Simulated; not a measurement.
# YF: from a rough start to a minimum

Aim: relax YF from a cheap starting geometry, then compute its harmonic vibrations to see whether it is a minimum and to get the zero-point energy and entropy.

The runs use an electronic-structure code, Gaussian basis; RKS PBE0-D4/def2-TZVP.

Levels to be run: relaxation at PBE0-D4/def2-TZVP; harmonic vibrations at the same level.

1 further run of the same task is left out (set aside as unsound or not needed).

## Step 1: Where the work starts

SMILES `[F][Y]`, 2 atoms, charge 0, spin multiplicity 1.

Atoms are counted from 1 here; the program's logs count them from 0.

Bond lengths: F1–Y2 2.311 Å.

The start is a GFN2-xTB geometry. Y takes the def2 core potential; no spin-orbit term is included.

## Step 2: Relaxation at PBE0-D4/def2-TZVP

The input, in.yaml:

```yaml
crystal:
  periodic: [false, false, false]
  atoms:
    - {symbol: F, position_ang: [0.985550, -0.328870, 0.505140]}
    - {symbol: Y, position_ang: [-0.985550, 0.328870, -0.505140]}
basis:
  gaussian: {orbitals: def2-TZVP}
hamiltonian: {xc: pbe0, dispersion: d4}
relax: {f_tol: 0.005, max_steps: 150}
```

Launch:

```console
> dft run in.yaml --threads 2 --pin off --events-out ev --progress --plain --max-ram 32768MiB --backend cpu
```

The runs that follow: Vibrations by finite differences.

**Question.** What will the summary of the whole plan be? Wanted: point group; shift from the start; total energy; dispersion term; dipole moment; wavenumber; zero-point energy.

As calculated:

| quantity | value |
| --- | --- |
| point group | C∞v |
| steps | 4 |
| shift from the start (rms) | 0.192 Å |
| total energy | -3758.7733 eV |
| dispersion term | -28 meV |
| dipole moment | 1.86 D |
| wavenumber | 641 cm⁻¹ |
| zero-point energy | 3.8 kJ/mol |
| entropy at 298.15 K | 231.8 J/(mol K) |

In words: The atoms moved 0.19 Å (rms) from the start; F1–Y2 went from 2.311 to 1.927 Å. No mode is imaginary: a true minimum at this level. The stiffest mode, 641 cm⁻¹, is a Y–F stretch. The largest Mulliken charge, +0.44 e, sits on Y2.

**Sources of the measured values.**

Liu, Meijer, Perez-Rios, Phys. Chem. Chem. Phys. 22 (2020) 24191 reports, for the gas of FY: dipole moment 1.82 D.

Cost: 3 timed runs behind this (inputs of 2 atoms) needed 1.3 to 9.5 s of wall time each, on 2 threads of AMD EPYC 7R13. Of these: PBE0-D4/def2-TZVP relaxation, 4 s; PBE0-D4/def2-TZVP vibrational analysis, 9.5 s. The times give a sense of scale, and aren't a controlled comparison. The hosts were shared with other jobs. The program was a development build.
